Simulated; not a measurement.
# InGaAs2: structure and electronic properties, part 2 of 2

The task, for InGaAs2: relax cell and atoms and see how the gap depends on the functional.

unnamed code; DFT PBE, scalar-relativistic, plane waves, PAW. Earlier steps stand in the parts before. Steps at another level of theory say so in their titles or inputs.

### 6 The same geometry with HSE06

input.yaml reads:

```yaml
crystal:
  lattice:
    - [2.1102567216, 1.2183572863, 6.9135949289]
    - [-2.1102567216, 1.2183572863, 6.9135949289]
    - [0.0, -2.4367145726, 6.9135949289]
  atoms:
    - { symbol: In, position: [0.6245025747, 0.6245025747, 0.6245025747] }
    - { symbol: Ga, position: [0.1248537398, 0.1248537398, 0.1248537398] }
    - { symbol: As, position: [0.0051328151, 0.0051328151, 0.0051328151] }
    - { symbol: As, position: [0.4955118704, 0.4955118704, 0.4955118704] }
basis:
  ecutwfc: 420
kpoints:
  mp_grid: { grid: [6, 6, 6] }
  band_path:
    path:
      - [[0.0, 0.0, 0.0], [-0.5, -0.5, -0.5], [-0.5, -0.18737047, -0.81262953]]
      - [[-0.18737047, 0.18737047, -0.5], [0.0, 0.0, -0.5], [0.0, 0.0, 0.0], [0.0, 0.34368524, -0.34368524]]
      - [[-0.34368524, 0.0, -0.65631476], [-0.5, 0.0, -0.5], [0.0, 0.0, 0.0]]
    npoints: 4
hamiltonian:
  xc: hse06
scf:
  occupations: { method: gaussian, width: 0.1 }
output:
  forces: true
  stress: true
  eigenvalues: true
  populations: true
  dos: { projected: true, de: 0.02 }
  bader: false
  write_density: true
  write_potential: true
  elf: true
  volumetric_format: npy
```

On the command line:

```
dft run input.yaml --threads 2 --pin off --max-ram 5120MiB --backend cpu --events-out ev --progress --plain --runs-dir out
```

The program printed:

```text
Warning: output.stress: scf.convergence.dr2_threshold = 1e-7 eV (the SCF's general default) is looser than the 4e-10 eV advised for a printed stress (1e-10 eV for each atom of the cell: 4). What an SCF threshold leaves in a stress goes as its square root, and in the free energy as the threshold itself, and one threshold admits the most on a small cell: of the crystals measured, under no hybrid functional and no lock of the moments, on runs that ended without the residual-converged pass, on stresses that held no estimate of that error, the worst erred by over 100 MPa in a component at 1e-7 eV an atom and by under 5 at 1e-10. Set scf.convergence.dr2_threshold to 4e-10 eV or tighter. The threshold is an SCF's pass mark: one that does not reach it within its budget of iterations ends unconverged, or closes short of it on a stop that the run arms, and scf.convergence.dr2_threshold's page says what that costs each kind of run
Warning: output.stress: scf.exx.energy_threshold = 1e-6 eV is looser than the 4e-8 eV advised for a stress under a hybrid functional (1e-8 eV for each atom of the cell: 4). Every SCF of the exchange loop can meet its threshold on dr2 while the loop round them stops early: no threshold on dr2 bounds what that leaves in the stress. Set scf.exx.energy_threshold to 4e-8 eV or tighter. The threshold is the loop's pass mark: a loop that does not reach it within its budget of cycles ends unconverged, and scf.exx.energy_threshold's page has the law
Warning: RAYON_NUM_THREADS=2 ignored (pool sized by the plan → 2); use --threads N
basis.fft_grid_basis auto: the FFT boxes are laid along the combinations [[1, -1, 0], [0, 1, 0], [0, -1, 1]] of the cell's own vectors, 4.221, 7.330 and 4.221 Å long. The dense box has 30×50×30 points. Along the cell's own vectors, as sized, it would have 50×50×50, 2.78 times as many. Of the 6 symmetry operations that the crystal satisfies within crystal.symmetry.tolerance (time reversal apart; of a slab, those that keep its plane) the dense box along the cell's own vectors carries 6, and the one as laid loses 4 of those. basis.fft_grid_basis: typed keeps the cell's own vectors: state it where this run's energies or levels are differenced outside the engine with another run's, or held beside a run that keeps those vectors. Those combinations have planes normal to reciprocal vector 3, as the cell's own vectors have. Each planar average written beside output.write_density, output.write_potential has a row for each plane of the box: 30. The volumetric files lie along those combinations, not along the cell's own vectors: a cube or XSF file states them, and fields.json those of NumPy files.
[... 5 set-up lines as earlier in the session ...]
Functional definition: HSE06
  parameter a = 0.25
  parameter omega = 0.11/bohr
  exchange = pbe_x - a*pbe_x_sr(omega) + a*exact_x_sr(omega)
  correlation = pbe_c
Crystal: 4 atoms, lattice volume = 106.651 Å³
Basis set: ecut = 420 eV, 2093 PW (Γ), FFT grids on a1−a2, a2, −a2+a3, exchange–correlation on 60×100×60 points (8 copies of the dense FFT grid, shifted against one another)
Bands: 34, of which v1, the nominal top of the filled ones, is band 28 counted from 1 (27 counted from 0)
[... 2 set-up lines as earlier in the session ...]
k-points: 32 of 216 (time reversal used)
[... 4 set-up lines as earlier in the session ...]
PAW frozen core: In, regenerated for the run's functional, and the local potential with it (the file was generated under x = pbe(κ = 0.804, μ = 0.2195149727645171), c = pbe(β = 0.06672455060314922))
PAW frozen core: Ga, regenerated for the run's functional, and the local potential with it (the file was generated under x = pbe(κ = 0.804, μ = 0.2195149727645171), c = pbe(β = 0.06672455060314922))
PAW frozen core: As, regenerated for the run's functional, and the local potential with it (the file was generated under x = pbe(κ = 0.804, μ = 0.2195149727645171), c = pbe(β = 0.06672455060314922))
[... 5 set-up lines as earlier in the session ...]
Functional: x = pbe(κ = 0.804, μ = 0.2195149727645171), c = pbe(β = 0.06672455060314922), warm-up for x = pbe(κ = 0.804, μ = 0.2195149727645171) + 0.25 (exact − pbe) at short range (hse, ω = 0.20786987370883472 Å⁻¹), c = pbe(β = 0.06672455060314922); HSE06 as pw.x's `hse` composes it (authors' and Libxc's form: `xc: wpbeh`)
SCF iter   1: F=—  HF=-19094.200689 eV  |F-HF|=—  |Δ(HF+E_count)|=         —  Δρ=2.17e-3  dr2=1.42e-2  ethr=1.77e-3  ⟨swp⟩=6.8  Hψ=4302  notcnv=0
preconditioner: auto → none  [insulator: Δε(μ)=0.341 eV  Ē_g=14.096 eV  σ=0.100 eV  W_gap=0.63  n_scr=28 (ndim 8)  ℏωp=21.6 eV  f_vac=0.112  D(μ)=0.17/eV (n_scr^D=0)]
SCF iter   2: F=—  HF=-19094.197597 eV  |F-HF|=—  |Δ(HF+E_count)|=   3.09e-3  Δρ=8.95e-4  dr2=2.34e-3  ethr=2.53e-5  ⟨swp⟩=4.7  Hψ=2692  notcnv=0  defer=1
iter 3 solved again at ethr=3.13e-7 eV; its pass at ethr=4.17e-6 eV (dr2=1.75e-4 eV) is discarded
SCF iter   3: F=—  HF=-19094.197179 eV  |F-HF|=—  |Δ(HF+E_count)|=   4.18e-4  Δρ=3.23e-4  dr2=1.77e-4  ethr=3.13e-7  ⟨swp⟩=4.0  Hψ=5084  notcnv=0
SCF iter   4: F=—  HF=-19094.197226 eV  |F-HF|=—  |Δ(HF+E_count)|=   4.69e-5  Δρ=1.34e-4  dr2=2.69e-5  ethr=3.13e-7  ⟨swp⟩=3.1  Hψ=2206  notcnv=0
SCF iter   5: F=—  HF=-19094.197244 eV  |F-HF|=—  |Δ(HF+E_count)|=   1.74e-5  Δρ=4.49e-5  dr2=2.30e-6  ethr=4.80e-8  ⟨swp⟩=3.1  Hψ=2403  notcnv=0
SCF iter   6: F=—  HF=-19094.197246 eV  |F-HF|=—  |Δ(HF+E_count)|=   2.02e-6  Δρ=1.94e-5  dr2=6.92e-7  ethr=4.11e-9  ⟨swp⟩=4.0  Hψ=2778  notcnv=0
SCF iter   7: F=—  HF=-19094.197246 eV  |F-HF|=—  |Δ(HF+E_count)|=   3.33e-7  Δρ=8.43e-6  dr2=8.69e-8  ethr=1.24e-9  ⟨swp⟩=4.0  Hψ=2243  notcnv=0
SCF iter   8: F=—  HF=-19094.197246 eV  |F-HF|=—  |Δ(HF+E_count)|=   9.23e-8  Δρ=3.63e-6  dr2=1.12e-8  ethr=1.55e-10  ⟨swp⟩=4.0  Hψ=2613  notcnv=0
SCF iter   9: F=-19094.197246 eV  HF=-19094.197246 eV  |F-HF|=9.24e-10  |Δ(HF+E_count)|=   1.50e-8  Δρ=7.82e-7  dr2=4.65e-10  ethr=1.99e-11  ⟨swp⟩=4.0  Hψ=2697  notcnv=0
SCF 1 converged in 9 iterations: F = -19094.197246 eV  dr2 = 4.65e-10
[... 2 set-up lines as earlier in the session ...]
Functional: x = pbe(κ = 0.804, μ = 0.2195149727645171) + 0.25 (exact − pbe) at short range (hse, ω = 0.20786987370883472 Å⁻¹), c = pbe(β = 0.06672455060314922); HSE06 as pw.x's `hse` composes it (authors' and Libxc's form: `xc: wpbeh`)
Exchange kernel: α = 0.2500, screened, ω = 0.2079 Å⁻¹, Wigner–Seitz truncation, v(0) = 1046.8656 eV·Å³, q-mesh 6×6×6, nearest image of the exchange supercell L = 25.32 Å, pair-density grid 25×48×25, without the augmentation charges, whose exchange is taken in its separable form by FFT convolution over the k-point mesh (the finest that the files' search goes to), smooth part of the exact exchange by density-matrix convolution
Frozen-core exchange: fock
iter 1 solved again at ethr=4.18e-5 eV; its pass at ethr=1.00e-1 eV (dr2=2.34e-2 eV) is discarded
SCF iter   1: F=—  HF=-19101.112043 eV  |F-HF|=—  |Δ(HF+E_count)|=         —  Δρ=9.70e-3  dr2=4.21e-2  ethr=4.18e-5  ⟨swp⟩=5.0  Hψ=6404  notcnv=0
eigensolver tolerance schedule calibrated: the retry pair's looser diagonalisation under-reported the residual by θ = 0.39 (0.11/decade); ethr = c·dr2/N_el runs at the constant in force after the calibration composes with the one it found (an armed cap, an earlier calibration), c = 7.6e-2
preconditioner: auto → none  [insulator: Δε(μ)=0.110 eV  Ē_g=16.359 eV  σ=0.100 eV  W_gap=0.54  n_scr=28 (ndim 8)  ℏωp=21.6 eV  f_vac=0.104  D(μ)=0.12/eV (n_scr^D=0)]
SCF iter   2: F=—  HF=-19101.084130 eV  |F-HF|=—  |Δ(HF+E_count)|=   2.79e-2  Δρ=2.67e-3  dr2=5.46e-3  ethr=4.18e-5  ⟨swp⟩=4.0  Hψ=3215  notcnv=0
preconditioner: auto → Kerker (q_TF=auto, 2.451 Å⁻¹)  [metal: Δε(μ)=0.099 eV  Ē_g=16.226 eV  σ=0.100 eV  W_gap=0.49  n_scr=28 (ndim 8)  ℏωp=21.6 eV  f_vac=0.104  D(μ)=0.13/eV (n_scr^D=0)]
SCF iter   3: F=—  HF=-19101.102767 eV  |F-HF|=—  |Δ(HF+E_count)|=   1.86e-2  Δρ=2.79e-3  dr2=3.59e-3  ethr=4.56e-6  ⟨swp⟩=4.0  Hψ=3253  notcnv=0
SCF iter   4: F=—  HF=-19101.102307 eV  |F-HF|=—  |Δ(HF+E_count)|=   4.60e-4  Δρ=1.21e-3  dr2=1.09e-3  ethr=4.56e-6  ⟨swp⟩=3.0  Hψ=2151  notcnv=0
SCF iter   5: F=—  HF=-19101.102137 eV  |F-HF|=—  |Δ(HF+E_count)|=   1.70e-4  Δρ=1.76e-4  dr2=1.24e-4  ethr=1.26e-6  ⟨swp⟩=3.0  Hψ=2061  notcnv=0
SCF iter   6: F=—  HF=-19101.102519 eV  |F-HF|=—  |Δ(HF+E_count)|=   3.82e-4  Δρ=1.78e-4  dr2=2.90e-5  ethr=1.02e-7  ⟨swp⟩=4.1  Hψ=3485  notcnv=0
SCF iter   7: F=-19101.102511 eV  HF=-19101.102511 eV  |F-HF|=3.90e-7  |Δ(HF+E_count)|=   7.99e-6  Δρ=3.25e-5  dr2=4.65e-6  ethr=3.57e-8  ⟨swp⟩=3.1  Hψ=2535  notcnv=0
SCF 2 stopped early in 7 iterations: F = -19101.102511 eV  dr2 = 4.65e-6
  Residual-converged pass: ⟨swp⟩=4.1  Hψ=3174  notcnv=0  max |occ|·‖R‖ = 6.3e-6 eV (tolerance 6.7e-6 eV)  dr2=4.58e-6  dr2_onsite=5.96e-7  max |Δocc| = 6.3e-9
hybrid outer 1: dexx = +2.177e-2 eV, tail = 1.37e-4 eV
Exchange kernel: α = 0.2500, screened, ω = 0.2079 Å⁻¹, Wigner–Seitz truncation, v(0) = 1046.8656 eV·Å³, q-mesh 6×6×6, nearest image of the exchange supercell L = 25.32 Å, pair-density grid 25×48×25, without the augmentation charges, whose exchange is taken in its separable form by FFT convolution over the k-point mesh (the finest that the files' search goes to), smooth part of the exact exchange by density-matrix convolution
Frozen-core exchange: fock
SCF iter   1: F=—  HF=-19101.102830 eV  |F-HF|=—  |Δ(HF+E_count)|=         —  Δρ=6.05e-5  dr2=3.90e-6  ethr=1.22e-6  ⟨swp⟩=5.2  Hψ=2456  notcnv=0
preconditioner: auto → none  [insulator: Δε(μ)=0.194 eV  Ē_g=16.272 eV  σ=0.100 eV  W_gap=0.82  n_scr=28 (ndim 8)  ℏωp=21.6 eV  f_vac=0.104  D(μ)=0.06/eV (n_scr^D=0)]
SCF iter   2: F=—  HF=-19101.102831 eV  |F-HF|=—  |Δ(HF+E_count)|=   1.35e-6  Δρ=3.60e-5  dr2=1.15e-6  ethr=6.34e-9  ⟨swp⟩=4.1  Hψ=3516  notcnv=0
SCF iter   3: F=—  HF=-19101.102831 eV  |F-HF|=—  |Δ(HF+E_count)|=   1.56e-7  Δρ=1.26e-5  dr2=4.16e-7  ethr=1.43e-9  ⟨swp⟩=3.2  Hψ=2175  notcnv=0
SCF iter   4: F=—  HF=-19101.102833 eV  |F-HF|=—  |Δ(HF+E_count)|=   2.18e-6  Δρ=1.39e-5  dr2=1.87e-7  ethr=1.74e-10  ⟨swp⟩=5.1  Hψ=3818  notcnv=0
SCF iter   5: F=—  HF=-19101.102833 eV  |F-HF|=—  |Δ(HF+E_count)|=   5.24e-8  Δρ=2.16e-6  dr2=1.43e-8  ethr=1.74e-10  ⟨swp⟩=3.1  Hψ=2407  notcnv=0
SCF iter   6: F=—  HF=-19101.102833 eV  |F-HF|=—  |Δ(HF+E_count)|=   5.09e-8  Δρ=2.01e-6  dr2=5.87e-9  ethr=1.19e-11  ⟨swp⟩=5.1  Hψ=3245  notcnv=0  defer=6
SCF iter   7: F=—  HF=-19101.102833 eV  |F-HF|=—  |Δ(HF+E_count)|=   1.86e-9  Δρ=4.75e-7  dr2=4.28e-10  ethr=9.59e-12  ⟨swp⟩=3.0  Hψ=2168  notcnv=0
SCF iter   8: F=-19101.102833 eV  HF=-19101.102833 eV  |F-HF|=2.66e-10  |Δ(HF+E_count)|=   1.88e-9  Δρ=3.48e-7  dr2=3.07e-10  ethr=1.00e-12  ⟨swp⟩=4.3  Hψ=2559  notcnv=0
SCF 3 converged in 8 iterations: F = -19101.102833 eV  dr2 = 3.07e-10
  Residual-converged pass: ⟨swp⟩=3.0  Hψ=2835  notcnv=0  max |occ|·‖R‖ = 2.5e-7 eV (tolerance 2.7e-7 eV)  dr2=3.06e-10  dr2_onsite=1.89e-11  max |Δocc| = 2.9e-13
hybrid outer 2: dexx = +2.624e-6 eV, tail = 6.41e-8 eV, Δε = 3.63e-3 eV (about 1.27e-4 eV left of the loop's levels), ΔF = 6.76e-3 eV/Å (tail 1.08e-3)
Exchange kernel: α = 0.2500, screened, ω = 0.2079 Å⁻¹, Wigner–Seitz truncation, v(0) = 1046.8656 eV·Å³, q-mesh 6×6×6, nearest image of the exchange supercell L = 25.32 Å, pair-density grid 25×48×25, without the augmentation charges, whose exchange is taken in its separable form by FFT convolution over the k-point mesh (the finest that the files' search goes to), smooth part of the exact exchange by density-matrix convolution
Frozen-core exchange: fock
SCF iter   1: F=—  HF=-19101.102833 eV  |F-HF|=—  |Δ(HF+E_count)|=         —  Δρ=2.01e-6  dr2=3.17e-9  ethr=5.73e-10  ⟨swp⟩=7.6  Hψ=2619  notcnv=0
preconditioner: auto → none  [insulator: Δε(μ)=0.195 eV  Ē_g=16.272 eV  σ=0.100 eV  W_gap=0.82  n_scr=28 (ndim 8)  ℏωp=21.6 eV  f_vac=0.104  D(μ)=0.06/eV (n_scr^D=0)]
SCF iter   2: F=—  HF=-19101.102833 eV  |F-HF|=—  |Δ(HF+E_count)|=    0.00e0  Δρ=4.82e-7  dr2=2.77e-10  ethr=3.99e-12  ⟨swp⟩=4.0  Hψ=3505  notcnv=0
SCF iter   3: F=-19101.102833 eV  HF=-19101.102833 eV  |F-HF|=1.24e-10  |Δ(HF+E_count)|=  8.80e-10  Δρ=3.76e-7  dr2=1.92e-10  ethr=1.00e-12  ⟨swp⟩=4.0  Hψ=2287  notcnv=0
SCF 4 converged in 3 iterations: F = -19101.102833 eV  dr2 = 1.92e-10
  Residual-converged pass: ⟨swp⟩=3.0  Hψ=2848  notcnv=0  max |occ|·‖R‖ = 2.6e-7 eV (tolerance 2.7e-7 eV)  dr2=1.98e-10  dr2_onsite=1.64e-11  max |Δocc| = 4.2e-13
hybrid outer 3: dexx = +1.176e-9 eV, tail = 4.27e-10 eV, Δε = 8.92e-5 eV (about 1.31e-5 eV left of the loop's levels), ΔF = 5.73e-5 eV/Å (tail 5.25e-5)
NSCF: frozen V_eff on 31 k-points
hybrid SCF converged: 3 outer / 18 inner (+9 warm-up), last move |dexx| = 1.18e-9 eV, tail = 4.27e-10 eV
Stability not checked: this state was not tested for a lower state beside it, because the functional holds exact exchange (a hybrid, or Hartree-Fock), whose exchange loop this test does not read (fock_operator; see scf.lower_state_search)
Free energy (F): -19101.102833 eV
Frozen-core exchange: fock
Harris-Foulkes:  -19101.102833 eV  (|F-HF|=1.24e-10)
Internal energy: -19101.102535 eV  (E = F + TS)
E sigma→0 (E₀):  -19101.102684 eV
Entropy (-TS):   -0.000298 eV (-0.074 meV/atom)
Fermi energy:    7.035266 eV
--- Per-component energies (eV) ---
  E_band       = -804.477275
  E_kinetic    = 560.652652
  E_local      = -7401.764334  (includes V_loc(G=0)·N_el)
  E_nonlocal   = -548.249030
  E_hartree    = 3651.728155
  E_xc         = -352.695929
  E_vxc        = -250.952070  (∫ρ·V_xc dr)
  E_exx        = -202.558960  (= α·E_x^exact, valence–valence)
  E_paw        = -9708.678847  (= ΣΔE_a)
  E_vpaw       = -62.502420  (= ΣTr[D̂ρ^β])
  E_aug_tail   = -0.000060  (compensation charges beyond the density's cutoff)
  E_ewald      = -5098.639172
  E_core_change = -0.897013  (= ΣΔE_core)
  E_smearing   = -0.000298  (= −TS)
  E_closure    = 0.000002  (closes the sum)
  Σ components = -19101.102833   (vs F -19101.102833, Δ=7.28e-12)
--- Forces (eV/Å), atoms counted from 1 ---
  atom   1  In     0.00000000     0.00000000     0.05283491
  atom   2  Ga     0.00000000     0.00000000    -0.02902664
  atom   3  As     0.00000000     0.00000000    -0.05699030
  atom   4  As    -0.00000000    -0.00000000     0.03317587
  max |Σ_I F_I| component: 6.17e-6 eV/Å
--- Stress (GPa, compression-positive) ---
       -2.112630       0.000000       0.000000
        0.000000      -2.112630       0.000000
        0.000000       0.000000      -2.241465
  P = ⅓ Tr σ = -2.1556 GPa (-21.556 kbar)
--- Band table (eV; the first three rows and the last of 32) ---
  k-point 0: bands = ["-31.7610", "-31.7610", "-31.7589", "-31.7525", "-31.7525", "-31.4588", "-31.4514", "-31.4514", "-31.4391", "-31.4391", "-10.6486", "-10.6126", "-10.6126", "-10.5657", "-10.5657", "-9.2335", "-9.1877", "-9.1877", "-9.0708", "-9.0708", "-6.2217", "-4.6185", "0.3925", "5.7088", "5.7088", "6.7263", "6.9230", "6.9230", "7.1180", "8.5434", "11.3277", "11.3277", "11.3877", "12.3532"]
  k-point 1: bands = ["-31.7610", "-31.7609", "-31.7588", "-31.7525", "-31.7525", "-31.4588", "-31.4515", "-31.4514", "-31.4390", "-31.4390", "-10.6471", "-10.6167", "-10.6089", "-10.5672", "-10.5652", "-9.2480", "-9.1865", "-9.1760", "-9.0769", "-9.0694", "-5.9481", "-4.4490", "0.5236", "4.0340", "4.7105", "5.3990", "6.3266", "6.3771", "8.9597", "9.8133", "10.9280", "11.9023", "12.1498", "12.3786"]
  k-point 2: bands = ["-31.7610", "-31.7607", "-31.7587", "-31.7525", "-31.7524", "-31.4587", "-31.4515", "-31.4514", "-31.4390", "-31.4387", "-10.6469", "-10.6221", "-10.6021", "-10.5701", "-10.5637", "-9.2894", "-9.1712", "-9.1560", "-9.0871", "-9.0631", "-5.2178", "-4.1412", "0.5082", "2.2542", "3.2021", "4.9151", "5.1523", "5.5620", "9.4411", "10.2107", "11.0338", "12.9270", "13.0353", "13.4761"]
  k-point 31: bands = ["-31.7610", "-31.7610", "-31.7589", "-31.7525", "-31.7525", "-31.4588", "-31.4514", "-31.4514", "-31.4391", "-31.4391", "-10.6483", "-10.6125", "-10.6125", "-10.5656", "-10.5656", "-9.2356", "-9.1879", "-9.1879", "-9.0708", "-9.0708", "-5.7119", "-5.4296", "2.5642", "2.9445", "5.9563", "5.9563", "6.5107", "6.5107", "8.0956", "9.3305", "11.8662", "11.8662", "12.3219", "12.5598"]
--- Löwdin populations: 4 sites ---
  site symbol       q [e]
     0     In     12.6823
     1     Ga     12.8749
     2     As     15.2417
     3     As     15.1228
  spilling = 0.001398 (of n_electrons = 56.000000)
```

Run time: 38 min. Hardware: 2 threads of Intel Xeon at 2.70GHz, shared host; peak memory 3.2 GiB.

Site by site:

| atom | Löwdin electrons |
| --- | --- |
| In1 | 12.68 |
| Ga2 | 12.87 |
| As3 | 15.24 |
| As4 | 15.12 |

From bands.tsv, the levels nearest the gap at the path's corners, in eV from the valence-band top:

| point | band 25 | band 26 | band 27 | band 28 | band 29 | band 30 | band 31 | band 32 |
| --- | --- | --- | --- | --- | --- | --- | --- | --- |
| Γ | -1.21 | -0.20 | 0.00 | 0.00 | 0.20 | 1.62 | 4.40 | 4.40 |
| T | -0.97 | -0.97 | -0.41 | -0.41 | 1.17 | 2.41 | 4.94 | 4.94 |
| H2 | -3.64 | -3.39 | -2.17 | -1.94 | 2.98 | 3.09 | 5.39 | 5.75 |
| H0 | -3.64 | -3.39 | -2.17 | -1.94 | 2.98 | 3.09 | 5.39 | 5.75 |
| L | -3.13 | -3.01 | -2.20 | -1.70 | 2.41 | 3.21 | 4.91 | 5.13 |
| Γ | -1.21 | -0.20 | 0.00 | 0.00 | 0.20 | 1.62 | 4.40 | 4.40 |
| S0 | -3.76 | -3.32 | -2.26 | -1.93 | 2.76 | 3.85 | 4.73 | 5.79 |
| S2 | -3.76 | -3.32 | -2.26 | -1.93 | 2.76 | 3.85 | 4.73 | 5.79 |
| F | -2.62 | -2.60 | -1.16 | -1.07 | 1.34 | 2.09 | 2.44 | 5.28 |
| Γ | -1.21 | -0.20 | 0.00 | 0.00 | 0.20 | 1.62 | 4.40 | 4.40 |

Highest filled and lowest empty level along the path:

```
distance (1/Å)  highest filled (eV)  lowest empty (eV)
          0.00                 0.00               0.20
          0.45                -0.41               1.17
          1.39                -1.94               2.98
          1.80                -1.88               2.90
          2.60                -0.34               1.63
          3.58                -1.27               3.15
          4.07                -1.43               2.34
          4.76                -0.61               1.68
```

States per cell in windows of 1 eV, from dos.tsv and pdos.tsv (zero at the valence-band top):

```csv
from,to,total,In 5s,In 5p,Ga 4s,Ga 4p,As 4s,As 4p
-6,-5,1.45,0.43,0.05,0.12,0.06,0.10,0.68
-5,-4,0.49,0.10,0.01,0.05,0.03,0.06,0.23
-4,-3,1.71,0.05,0.23,0.05,0.32,0.05,1.00
-3,-2,2.99,0.06,0.38,0.03,0.54,0.04,1.91
-2,-1,2.87,0.02,0.44,0.01,0.30,0.02,2.05
-1,0,0.79,0.00,0.10,0.00,0.04,0.00,0.63
0,1,0.01,0.00,0.00,0.00,0.00,0.00,0.00
1,2,0.26,0.02,0.02,0.06,0.05,0.04,0.06
2,3,2.01,0.19,0.28,0.30,0.37,0.25,0.49
3,4,2.58,0.34,0.41,0.19,0.44,0.24,0.69
4,5,1.84,0.12,0.46,0.06,0.44,0.09,0.43
```

The solved bands begin to run out at 5.1 eV, so nothing above is shown.

A further 46 or so states lie below the table's range.

Axes a, b and c in the maps are those of this run's conventional cell (a, b, c = 4.221, 4.221, 20.741 Å).

Density in a lattice plane of the grid's cell (edges 4.22 and 20.74 Å, at 0.000 of the third edge), which holds In and Ga and As.

Ten even steps from '0' (0.01 e/Å³) to '9' (31.81 e/Å³):
```
000000
000000
000000
000000
000000
000000
100000
100000
000000
900000
000000
000000
000000
000000
000000
000000
100000
100000
000000
900000
```
Columns run along the first of these edges and rows up along the second, over one cell in 6 and 20 even steps from the bottom left corner. Atoms in the plane (fractional): In at (0.00, 0.62), Ga at (0.00, 0.12), As at (0.00, 0.01), As at (0.00, 0.50).

ELF in the same plane.

Ten even steps from '0' (0.01) to '9' (0.76):
```
773237
001310
006960
017971
001210
125652
027872
032223
982028
378287
885258
001310
017971
015551
001210
124542
138783
123232
993039
378287
```
Columns run along the first of these edges and rows up along the second, over one cell in 6 and 20 even steps from the bottom left corner. Atoms in the plane (fractional): In at (0.00, 0.62), Ga at (0.00, 0.12), As at (0.00, 0.01), As at (0.00, 0.50).

Both are smooth fields of the valence electrons: close to the nuclei they are not physical.

Maxima of ELF outside the ion cores: 0.81 on the As–Ga line, 1.2 Å from As; 0.79 on the As–In line, 1.1 Å from As.

### 7 Summary of results

What follows sums up all 2 parts.

```
                                                               quantity                                                                        value
                                            relaxed cell (conventional)  a = 4.221 Å, b = 4.221 Å, c = 20.741 Å, α = 90.00°, β = 90.00°, γ = 120.00°
                                                   space group (0.01 Å)                                                                R3m (No. 160)
                                                                 volume                                                                26.66 Å³/atom
formation energy (elements from runs with the same settings, not shown)                                                                -0.27 eV/atom
                                                            gap (HSE06)                                                  0.19 eV, direct on the path
                      step 4, run with ecutrho_ratio 2 (against step 3)                                                      converged, 8 SCF cycles
```

Relaxation left the volume within 0.5 % of the start.
